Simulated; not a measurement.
# Sr2NCl: response to strain

Sr2NCl is deformed so: zz strain of -2 %. What stress and forces result, by LAPW, PAW and all-electron datasets made for the crystal?

Method: DFT PBEsol, scalar-relativistic.

**1. The structure to begin with**

The structure is trigonal, space group R-3m (No. 166). Conventional cell: a = 3.889 Å, b = 3.889 Å, c = 20.898 Å, α = 90.00°, β = 90.00°, γ = 120.00°. Around Sr (site symmetry 3m) lie 3 N at 2.61 Å and 3 Cl at 3.10 Å. N (site symmetry -3m) is surrounded by 6 Sr at 2.61 Å. Cl (site symmetry -3m) is surrounded by 6 Sr at 3.10 Å.

Structure file:

```cif
data_structure
_symmetry_space_group_name_H-M 'P 1'
_symmetry_Int_Tables_number 1
_cell_length_a 7.3188
_cell_length_b 7.3188
_cell_length_c 7.3188
_cell_angle_alpha 30.812
_cell_angle_beta 30.812
_cell_angle_gamma 30.812
_cell_volume 91.22
loop_
_atom_site_label
_atom_site_type_symbol
_atom_site_fract_x
_atom_site_fract_y
_atom_site_fract_z
_atom_site_occupancy
Sr1 Sr 0.23080 0.23080 0.23080 1
Sr2 Sr 0.76920 0.76920 0.76920 1
N1 N 0.50000 0.50000 0.50000 1
Cl1 Cl 0.00000 0.00000 0.00000 1
```

Atoms are numbered in the order of the input: Sr1, Sr2, N3, Cl4.

**2. The deformed structure**

Space group R-3m before, R-3m after.

**3. LAPW, all electrons**

Input file input.yaml:

```yaml
crystal:
  lattice:
    - [1.9442986176, 1.1225413302, 6.826582]
    - [-1.9442986176, 1.1225413302, 6.826582]
    - [0.0, -2.2450826605, 6.826582]
  atoms:
    - { symbol: Sr, position: [0.2308, 0.2308, 0.2308] }
    - { symbol: Sr, position: [0.7692, 0.7692, 0.7692] }
    - { symbol: "N", position: [0.5, 0.5, 0.5] }
    - { symbol: Cl, position: [0.0, 0.0, 0.0] }
kpoints:
  mp_grid: { grid: [9, 9, 9] }
  band_path:
    path:
      - [0.0, 0.0, 0.0]
      - [0.5, 0.5, 0.5]
      - [0.8153070249, 0.1846929751, 0.5]
      - [0.5, -0.1846929751, 0.1846929751]
      - [0.5, 0.0, 0.0]
      - [0.0, 0.0, 0.0]
      - [0.3423464876, -0.3423464876, 0.0]
      - [0.6576535124, 0.0, 0.3423464876]
      - [0.5, 0.0, 0.5]
    npoints: 5
scf:
  occupations: { method: fermi_dirac, width: 0.02 }
hamiltonian:
  xc: pbesol
  pseudopotentials: { kind: all_electron, lapw: { basis_error: 0.001 } }
output:
  forces: true
  stress: true
  eigenvalues: true
```

Started as:

```console
> dft run input.yaml --threads 1 --pin off --max-ram 4096MiB --backend cpu --events-out ev --progress --plain --runs-dir out
```

Standard output:

```text
LAPW: plane waves up to 7.319 Å⁻¹, error target 1.0e-3 eV per atom; small_component_spin mean_spin; N in spheres of 1.235 Å, 5 of its electrons in bands, Dirac shells []; Cl in spheres of 1.367 Å, 15 of its electrons in bands, Dirac shells []; Sr in spheres of 1.367 Å, 28 of its electrons in bands, Dirac shells []
Engine: dft
Pseudopotentials: kind: all_electron
Pseudopotential: Sr, LAPW, valence charge 28, Koelling and Harmon's equation, gaussian nucleus
Pseudopotential: N, LAPW, valence charge 5, Koelling and Harmon's equation, gaussian nucleus
Pseudopotential: Cl, LAPW, valence charge 15, Koelling and Harmon's equation, gaussian nucleus
Functional definition: PBEsol
  exchange = pbesol_x
  correlation = pbesol_c
Crystal: 4 atoms, lattice volume = 89.396 Å³
Basis set: ecut = 204.06518475831226 eV, 609 PW (Γ), FFT grids on a1−a3, a2−a3, a3, exchange–correlation at level 2
Bands: 46, of which v1, the nominal top of the filled ones, is band 38 counted from 1 (37 counted from 0)
Symmetry: 12 space group operations
Space group: R-3m (ITA 166), of the structure as read, at distance tolerance 4.5e-5 Å
k-points: 85 of 729
Non-local potential: Sr, projectors of the file, none
Non-local potential: N, projectors of the file, none
Non-local potential: Cl, projectors of the file, none
Initial density: superposition of atomic densities (chi_scale 0.1, normalization cell, long waves kept (reshape's long-wave potential 0.46 eV rms))
Initial wavefunctions: plane waves of lowest kinetic energy (no species holds an atomic orbital)
Functional: x = pbesol(κ = 0.804, μ = 0.12345679012345678), c = pbesol(β = 0.046)
iter 1 solved again at ethr=1.44e-2 eV; its pass at ethr=1.00e-1 eV (dr2=1.09e1 eV) is discarded
SCF iter   1: F=—  HF=-186968.962045 eV  |F-HF|=—  |Δ(HF+E_count)|=         —  Δρ=6.66e-2  dr2=1.09e1  ethr=1.44e-2  ⟨swp⟩=2.0  Hψ=23828  notcnv=0
preconditioner: auto → Resta (q_TF=auto, 2.655 Å⁻¹)  ε∞=2.8  [insulator: Δε(μ)=3.873 eV  Ē_g=15.529 eV  σ=0.020 eV  W_gap=1.00  n_scr=28 (ndim 8)  ℏωp=20.8 eV  f_vac=0.002  D(μ)=0.00/eV (n_scr^D=0)  ε∞_Penn≈2.8]
iter 2 solved again at ethr=1.19e-3 eV; its pass at ethr=1.44e-2 eV (dr2=9.05e-1 eV) is discarded
SCF iter   2: F=—  HF=-186965.840856 eV  |F-HF|=—  |Δ(HF+E_count)|=    3.12e0  Δρ=2.89e-2  dr2=9.05e-1  ethr=1.19e-3  ⟨swp⟩=2.0  Hψ=19654  notcnv=0
SCF iter   3: F=—  HF=-186964.496336 eV  |F-HF|=—  |Δ(HF+E_count)|=    1.34e0  Δρ=2.03e-2  dr2=1.26e0  ethr=1.19e-3  ⟨swp⟩=3.0  Hψ=11999  notcnv=0
SCF iter   4: F=—  HF=-186964.528860 eV  |F-HF|=—  |Δ(HF+E_count)|=         —  Δρ=2.28e-2  dr2=1.22e0  ethr=1.19e-3  ⟨swp⟩=3.9  Hψ=12042  notcnv=0
the basis was enlarged: its passes take 461.0 KiB over the memory plan, 1 of 1 planned eigensolver slots
SCF iter   5: F=—  HF=-186964.208182 eV  |F-HF|=—  |Δ(HF+E_count)|=   3.21e-1  Δρ=6.37e-3  dr2=7.88e-2  ethr=1.19e-3  ⟨swp⟩=3.0  Hψ=10545  notcnv=0
SCF iter   6: F=—  HF=-186964.183545 eV  |F-HF|=—  |Δ(HF+E_count)|=   2.46e-2  Δρ=9.82e-4  dr2=1.70e-3  ethr=1.04e-4  ⟨swp⟩=2.8  Hψ=12008  notcnv=0
SCF iter   7: F=—  HF=-186964.183004 eV  |F-HF|=—  |Δ(HF+E_count)|=   5.41e-4  Δρ=3.57e-4  dr2=2.60e-4  ethr=2.23e-6  ⟨swp⟩=2.0  Hψ=11226  notcnv=0
SCF iter   8: F=—  HF=-186964.183015 eV  |F-HF|=—  |Δ(HF+E_count)|=   1.07e-5  Δρ=6.79e-5  dr2=8.14e-6  ethr=3.42e-7  ⟨swp⟩=2.6  Hψ=11286  notcnv=0
SCF iter   9: F=—  HF=-186964.183004 eV  |F-HF|=—  |Δ(HF+E_count)|=   1.08e-5  Δρ=1.39e-5  dr2=2.32e-7  ethr=1.07e-8  ⟨swp⟩=3.0  Hψ=11412  notcnv=0
SCF iter  10: F=-186964.183004 eV  HF=-186964.183004 eV  |F-HF|=1.83e-8  |Δ(HF+E_count)|=   1.17e-7  Δρ=6.62e-6  dr2=6.61e-8  ethr=3.06e-10  ⟨swp⟩=3.0  Hψ=11638  notcnv=0
SCF 1 converged in 10 iterations: F = -186964.183004 eV  dr2 = 6.61e-8
NSCF: frozen V_eff on 41 k-points
SCF converged after 10 iterations
Free energy (F): -186964.183004 eV
Harris-Foulkes:  -186964.183004 eV  (|F-HF|=1.83e-8)
Internal energy: -186964.183004 eV  (E = F + TS)
E sigma→0 (E₀):  -186964.183004 eV
Fermi energy:    9.918049 eV
--- Per-component energies (eV) ---
  E_band       = -8025.364320
  E_kinetic    = 192137.161808
  E_xc         = -6553.718562
  E_electrostatic = -372547.626250  (all electrons and nuclei)
  E_smearing   = -0.000000  (= −TS)
  E_closure    = 0.000000  (closes the sum)
  E_atoms      = -186943.976596  (free atoms, spherical and without spin; not in F)
  Σ components = -186964.183004   (vs F -186964.183004, Δ=0.00e0)
  Basis errors (estimates in eV, not in F): energy 4.4e-4 per atom: plane waves 4.0e-4 (2.2e-4 summed), levels above the bands 1.4e-119, relativity 2.9e-8, radial functions 3.8e-5, core shells 1.2e-6; eigenvalues (radial functions only) 1.1e-5; not estimated: angular momenta, meshes, grids; target (lapw.basis_error) 1.0e-3; muffin-tin radii N 1.235 Å, Cl 1.367 Å, Sr 1.367 Å
--- Forces (eV/Å), atoms counted from 1 ---
  atom   1  Sr    -0.00000000    -0.00000000     0.02996902
  atom   2  Sr     0.00000000     0.00000000    -0.02996902
  atom   3  N     -0.00000000     0.00000000     0.00000000
  atom   4  Cl     0.00000000     0.00000000     0.00000000
  max |Σ_I F_I| component: 7.36e-30 eV/Å
--- Stress (GPa, compression-positive) ---
       -0.770342       0.000000      -0.000000
        0.000000      -0.770342      -0.000000
       -0.000000      -0.000000       1.332039
  P = ⅓ Tr σ = -0.0695 GPa (-0.695 kbar)
--- Band table (eV; the first three rows and the last of 85) ---
  k-point 0: bands = ["-316.7165", "-316.7165", "-239.3233", "-239.3233", "-239.3149", "-239.3149", "-239.3149", "-239.3149", "-237.7333", "-176.9458", "-176.9356", "-176.9356", "-111.5217", "-111.5217", "-111.5180", "-111.5180", "-111.5179", "-111.5179", "-111.5112", "-111.5112", "-111.5112", "-111.5112", "-24.6982", "-24.5894", "-8.0534", "-6.6022", "-6.6022", "-6.5790", "-6.5761", "-6.4913", "-6.4913", "-1.3360", "3.9661", "5.0819", "5.0819", "8.1293", "8.7771", "8.7771", "11.0809", "12.5384", "13.2097", "13.2097", "14.1802", "14.5500", "14.5500", "15.1271"]
  k-point 1: bands = ["-316.7165", "-316.7165", "-239.3233", "-239.3233", "-239.3149", "-239.3149", "-239.3149", "-239.3149", "-237.7333", "-176.9458", "-176.9356", "-176.9356", "-111.5217", "-111.5217", "-111.5180", "-111.5179", "-111.5179", "-111.5179", "-111.5112", "-111.5112", "-111.5112", "-111.5112", "-24.6905", "-24.5877", "-7.9936", "-6.8424", "-6.7110", "-6.6257", "-6.5339", "-6.4942", "-6.3010", "-1.3154", "4.0179", "4.8989", "5.0484", "8.1836", "8.5613", "8.7947", "11.5724", "12.6599", "12.9659", "13.4838", "14.0110", "14.5691", "14.6099", "15.2451"]
  k-point 2: bands = ["-316.7165", "-316.7165", "-239.3233", "-239.3233", "-239.3149", "-239.3149", "-239.3149", "-239.3149", "-237.7333", "-176.9458", "-176.9356", "-176.9356", "-111.5217", "-111.5217", "-111.5179", "-111.5179", "-111.5179", "-111.5179", "-111.5112", "-111.5112", "-111.5112", "-111.5112", "-24.6702", "-24.5844", "-7.8365", "-7.1223", "-6.8930", "-6.6791", "-6.5381", "-6.5069", "-6.1925", "-1.2604", "4.1157", "4.4503", "4.9637", "8.2938", "8.4226", "8.8409", "12.1553", "12.4100", "13.4583", "13.8545", "14.1477", "14.1983", "14.8040", "15.8676"]
  k-point 84: bands = ["-316.7165", "-316.7165", "-239.3233", "-239.3233", "-239.3149", "-239.3149", "-239.3149", "-239.3149", "-237.7333", "-176.9458", "-176.9356", "-176.9356", "-111.5217", "-111.5217", "-111.5179", "-111.5179", "-111.5179", "-111.5179", "-111.5112", "-111.5112", "-111.5112", "-111.5112", "-24.6876", "-24.5907", "-7.8103", "-7.3192", "-6.6372", "-6.6274", "-6.5422", "-6.4924", "-6.0467", "-1.3510", "4.0856", "4.8917", "5.0623", "7.7896", "8.6532", "8.7146", "11.9906", "12.9937", "13.2909", "13.6514", "13.8362", "14.1841", "15.0185", "15.2803"]
```

Wall time 74 s (1 thread of Arm Neoverse V2, shared host); peak memory 0.66 GiB.

Result: pressure -0.07 GPa; gap 1.73 eV, direct at F; largest force 0.030 eV/Å.

**4. PAW with frozen cores**

Input file input.yaml:

```yaml
crystal:
  lattice:
    - [1.9442986176, 1.1225413302, 6.826582]
    - [-1.9442986176, 1.1225413302, 6.826582]
    - [0.0, -2.2450826605, 6.826582]
  atoms:
    - { symbol: Sr, position: [0.2308, 0.2308, 0.2308] }
    - { symbol: Sr, position: [0.7692, 0.7692, 0.7692] }
    - { symbol: "N", position: [0.5, 0.5, 0.5] }
    - { symbol: Cl, position: [0.0, 0.0, 0.0] }
kpoints:
  mp_grid: { grid: [9, 9, 9] }
scf:
  occupations: { method: fermi_dirac, width: 0.02 }
hamiltonian:
  xc: pbesol
  pseudopotentials: { kind: paw }
output:
  forces: true
  stress: true
  eigenvalues: true
  efg: { contact_densities: true }
  write_density: true
  write_potential: true
  elf: true
  volumetric_format: npy
```

Started as:

```console
> dft run input.yaml --threads 1 --pin off --max-ram 4096MiB --backend cpu --events-out ev --progress --plain --runs-dir out
```

Standard output:

```text
basis.fft_grid_basis auto: the FFT boxes are laid along the combinations [[1, -1, 0], [0, 1, 0], [0, -1, 1]] of the cell's own vectors, 3.889, 7.186 and 3.889 Å long. The dense box has 27×50×27 points. Along the cell's own vectors, as sized, it would have 50×50×50, 3.43 times as many. Of the 12 symmetry operations that the crystal satisfies within crystal.symmetry.tolerance (time reversal apart; of a slab, those that keep its plane) the dense box along the cell's own vectors carries 12, and the one as laid loses 8 of those. basis.fft_grid_basis: typed keeps the cell's own vectors: state it where this run's energies or levels are differenced outside the engine with another run's, or held beside a run that keeps those vectors. Those combinations have planes normal to reciprocal vector 3, as the cell's own vectors have. Each planar average written beside output.write_density, output.write_potential has a row for each plane of the box: 27. The volumetric files lie along those combinations, not along the cell's own vectors: a cube or XSF file states them, and fields.json those of NumPy files.
Sr: output.efg is read without spin–orbit coupling, which moves field gradients at and beside such atoms by some per cent and up to a factor of two; PAW files take it under magnetization.noncollinear and magnetization.spin_orbit
[... 1 set-up line as earlier in the session ...]
Pseudopotentials: kind: paw
Pseudopotential: Sr, paw, valence charge 10, recommended cutoff 420 eV (normal)
Pseudopotential: N, paw, valence charge 5, recommended cutoff 420 eV (normal)
Pseudopotential: Cl, paw, valence charge 7, recommended cutoff 420 eV (normal)
[... 3 set-up lines as earlier in the session ...]
Crystal: 4 atoms, lattice volume = 89.396 Å³
Basis set: ecut = 420 eV, 1745 PW (Γ), FFT grids on a1−a2, a2, −a2+a3, exchange–correlation on 54×100×54 points (8 copies of the dense FFT grid, shifted against one another)
Bands: 20, of which v1, the nominal top of the filled ones, is band 16 counted from 1 (15 counted from 0)
[... 2 set-up lines as earlier in the session ...]
k-points: 85 of 729
Non-local potential: Sr, projectors of the file, l = 0: 3, l = 1: 2, l = 2: 2
Non-local potential: N, projectors of the file, l = 0: 2, l = 1: 2, l = 2: 1
Non-local potential: Cl, projectors of the file, l = 0: 2, l = 1: 2, l = 2: 2
PAW form: soft (Blöchl's): semilocal exchange-correlation on the pseudo side does not see the compensation charge
PAW frozen core: Sr, regenerated for the run's functional, and the local potential with it (the file was generated under x = pbe(κ = 0.804, μ = 0.2195149727645171), c = pbe(β = 0.06672455060314922))
PAW frozen core: N, regenerated for the run's functional, and the local potential with it (the file was generated under x = pbe(κ = 0.804, μ = 0.2195149727645171), c = pbe(β = 0.06672455060314922))
PAW frozen core: Cl, regenerated for the run's functional, and the local potential with it (the file was generated under x = pbe(κ = 0.804, μ = 0.2195149727645171), c = pbe(β = 0.06672455060314922))
PAW one-centre angular grid: Sr, 110 points (default); XC on 64 Gauss nodes
PAW one-centre angular grid: N, 110 points (default); XC on 64 Gauss nodes
PAW one-centre angular grid: Cl, 110 points (default); XC on 64 Gauss nodes
Initial density: superposition of atomic densities (neutral atoms: chi_scale 0, normalization atom), corrected by the library's trained network
Initial wavefunctions: pseudopotential atomic-orbital guess
[... 1 set-up line as earlier in the session ...]
SCF iter   1: F=—  HF=-8429.713532 eV  |F-HF|=—  |Δ(HF+E_count)|=         —  Δρ=8.82e-3  dr2=9.51e-2  ethr=1.77e-3  ⟨swp⟩=10.1  Hψ=11319  notcnv=0
preconditioner: auto → Resta (q_TF=auto, 2.299 Å⁻¹)  ε∞=3.3  [insulator: Δε(μ)=1.636 eV  Ē_g=13.755 eV  σ=0.020 eV  W_gap=1.00  n_scr=22 (ndim 8)  ℏωp=20.8 eV  f_vac=0.002  D(μ)=0.00/eV (n_scr^D=0)  ε∞_Penn≈3.3]
SCF iter   2: F=—  HF=-8429.700231 eV  |F-HF|=—  |Δ(HF+E_count)|=   1.33e-2  Δρ=4.76e-3  dr2=2.37e-2  ethr=2.97e-4  ⟨swp⟩=2.8  Hψ=3444  notcnv=0
SCF iter   3: F=—  HF=-8429.696093 eV  |F-HF|=—  |Δ(HF+E_count)|=   4.14e-3  Δρ=1.07e-3  dr2=1.27e-3  ethr=7.40e-5  ⟨swp⟩=2.7  Hψ=2707  notcnv=0
SCF iter   4: F=—  HF=-8429.695999 eV  |F-HF|=—  |Δ(HF+E_count)|=   9.34e-5  Δρ=3.22e-4  dr2=8.46e-5  ethr=3.98e-6  ⟨swp⟩=2.7  Hψ=2807  notcnv=0
SCF iter   5: F=—  HF=-8429.696040 eV  |F-HF|=—  |Δ(HF+E_count)|=   4.11e-5  Δρ=5.98e-5  dr2=4.11e-6  ethr=2.64e-7  ⟨swp⟩=2.8  Hψ=2806  notcnv=0
SCF iter   6: F=—  HF=-8429.696043 eV  |F-HF|=—  |Δ(HF+E_count)|=   2.74e-6  Δρ=1.81e-5  dr2=2.47e-7  ethr=1.28e-8  ⟨swp⟩=2.0  Hψ=2232  notcnv=0
SCF iter   7: F=-8429.696043 eV  HF=-8429.696043 eV  |F-HF|=6.12e-9  |Δ(HF+E_count)|=   3.36e-7  Δρ=2.48e-6  dr2=6.50e-9  ethr=3.13e-10  ⟨swp⟩=11.9  Hψ=14351  notcnv=0
SCF 1 converged in 7 iterations: F = -8429.696043 eV  dr2 = 6.50e-9
SCF converged after 7 iterations
Free energy (F): -8429.696043 eV
Harris-Foulkes:  -8429.696043 eV  (|F-HF|=6.12e-9)
Internal energy: -8429.696043 eV  (E = F + TS)
E sigma→0 (E₀):  -8429.696043 eV
Fermi energy:    8.644043 eV
--- Per-component energies (eV) ---
  E_band       = -160.044096
  E_kinetic    = 782.735224
  E_local      = -1655.204390  (includes V_loc(G=0)·N_el)
  E_nonlocal   = 481.318193
  E_hartree    = 426.525079
  E_xc         = -510.939336
  E_vxc        = -523.280613  (∫ρ·V_xc dr)
  E_paw        = -6052.460845  (= ΣΔE_a)
  E_vpaw       = -98.663548  (= ΣTr[D̂ρ^β])
  E_aug_tail   = 0.000177  (compensation charges beyond the density's cutoff)
  E_ewald      = -1902.045371
  E_core_change = 0.375226  (= ΣΔE_core)
  E_smearing   = -0.000000  (= −TS)
  E_closure    = 0.000000  (closes the sum)
  Σ components = -8429.696043   (vs F -8429.696043, Δ=0.00e0)
--- Forces (eV/Å), atoms counted from 1 ---
  atom   1  Sr    -0.00000000    -0.00000000     0.02988301
  atom   2  Sr     0.00000000     0.00000000    -0.02988301
  atom   3  N      0.00000000     0.00000000    -0.00000000
  atom   4  Cl     0.00000000    -0.00000000     0.00000000
  max |Σ_I F_I| component: 4.63e-18 eV/Å
--- Stress (GPa, compression-positive) ---
       -0.772870       0.000000      -0.000000
        0.000000      -0.772870      -0.000000
       -0.000000      -0.000000       1.328404
  P = ⅓ Tr σ = -0.0724 GPa (-0.724 kbar)
--- PAW observables at the nuclei: V_zz in 10²¹ V/m², potentials from the cell's mean, atoms counted from 1 ---
  atom   1  Sr V_zz =    +3.688050   η = 0.0000   by run symmetry: allowed
            electrostatic potential = -5509.759717 V   contact ρ = 400387.715431 e/Å³
  atom   2  Sr V_zz =    +3.688050   η = 0.0000   by run symmetry: allowed
            electrostatic potential = -5509.759717 V   contact ρ = 400387.715431 e/Å³
  atom   3  N  V_zz =    +0.892804   η = 0.0000   by run symmetry: allowed
            electrostatic potential = -516.542132 V   contact ρ = 1406.209328 e/Å³
  atom   4  Cl V_zz =    +1.151631   η = 0.0000   by run symmetry: allowed
            electrostatic potential = -1776.430232 V   contact ρ = 24016.349704 e/Å³
--- Band table (eV; the first three rows and the last of 85) ---
  k-point 0: bands = ["-25.9725", "-25.8637", "-9.3281", "-7.8763", "-7.8763", "-7.8540", "-7.8501", "-7.7656", "-7.7656", "-2.6114", "2.6917", "3.8077", "3.8077", "6.8557", "7.5034", "7.5034", "9.8055", "11.2641", "11.9359", "11.9359"]
  k-point 1: bands = ["-25.9649", "-25.8620", "-9.2683", "-8.1171", "-7.9851", "-7.8998", "-7.8080", "-7.7685", "-7.5756", "-2.5909", "2.7435", "3.6246", "3.7741", "6.9099", "7.2875", "7.5209", "10.2972", "11.3858", "11.6919", "12.2100"]
  k-point 2: bands = ["-25.9446", "-25.8587", "-9.1113", "-8.3970", "-8.1671", "-7.9533", "-7.8122", "-7.7811", "-7.4670", "-2.5359", "2.8413", "3.1759", "3.6895", "7.0200", "7.1485", "7.5670", "10.8815", "11.1351", "12.1842", "12.5807"]
  k-point 84: bands = ["-25.9619", "-25.8651", "-9.0852", "-8.5935", "-7.9114", "-7.9016", "-7.8164", "-7.7667", "-7.3212", "-2.6264", "2.8112", "3.6174", "3.7881", "6.5155", "7.3794", "7.4407", "10.7165", "11.7191", "12.0163", "12.3773"]
```

It took 12 s on 1 thread of Arm Neoverse V2, shared host; peak memory 0.45 GiB.

Read from it: pressure -0.07 GPa; gap on the k mesh 1.78 eV (an odd mesh misses the zone boundary); largest force 0.030 eV/Å; Vzz Sr1 3.69 (η = 0.00), N3 0.89 (η = 0.00), Cl4 1.15 (η = 0.00) (10²¹ V/m²).

The fields are shown in the conventional cell of this run's space group, carried over from its grid by interpolation.

Density in a lattice plane of the grid's cell (edges 3.89 and 20.48 Å, at 0.000 of the third edge), which holds Sr and N and Cl.

Ten even steps from '0' (-0.27 e/Å³) to '9' (3.44 e/Å³):
```
210001
001110
001110
631113
751015
001110
001110
000100
111111
941014
111111
000100
001110
001110
751015
631113
001110
001110
210001
041014
```
Columns run along the first of these edges and rows up along the second, over one cell in 6 and 20 even steps from the bottom left corner. Atoms in the plane (fractional): Sr at (0.00, 0.23), Sr at (0.00, 0.77), N at (1.00, 0.50), Cl at (0.00, 0.00).

ELF in the same plane.

Values, 12 rows by 6 columns:
```
0.14 0.05 0.11 0.33 0.11 0.05
0.14 0.08 0.42 0.59 0.41 0.08
0.51 0.86 0.14 0.04 0.14 0.86
0.01 0.12 0.66 0.80 0.66 0.11
0.34 0.09 0.11 0.37 0.11 0.09
0.01 0.82 0.43 0.04 0.43 0.82
0.34 0.09 0.11 0.37 0.11 0.09
0.01 0.11 0.66 0.80 0.66 0.12
0.51 0.86 0.14 0.04 0.14 0.86
0.14 0.08 0.41 0.59 0.42 0.08
0.14 0.05 0.11 0.33 0.11 0.05
0.17 0.85 0.65 0.03 0.65 0.85
```
Columns run along the first of these edges and rows up along the second, over one cell in 6 and 12 even steps from the bottom left corner. Atoms in the plane (fractional): Sr at (0.00, 0.23), Sr at (0.00, 0.77), N at (1.00, 0.50), Cl at (0.00, 0.00).

Both are smooth fields of the valence electrons: close to the nuclei they are not physical.

The highest ELF values outside the cores: 0.87 in the shell around Cl, 0.8 Å from Cl; 0.84 in the shell around N, 0.7 Å from N.

(Part 1 of 2 ends here.)
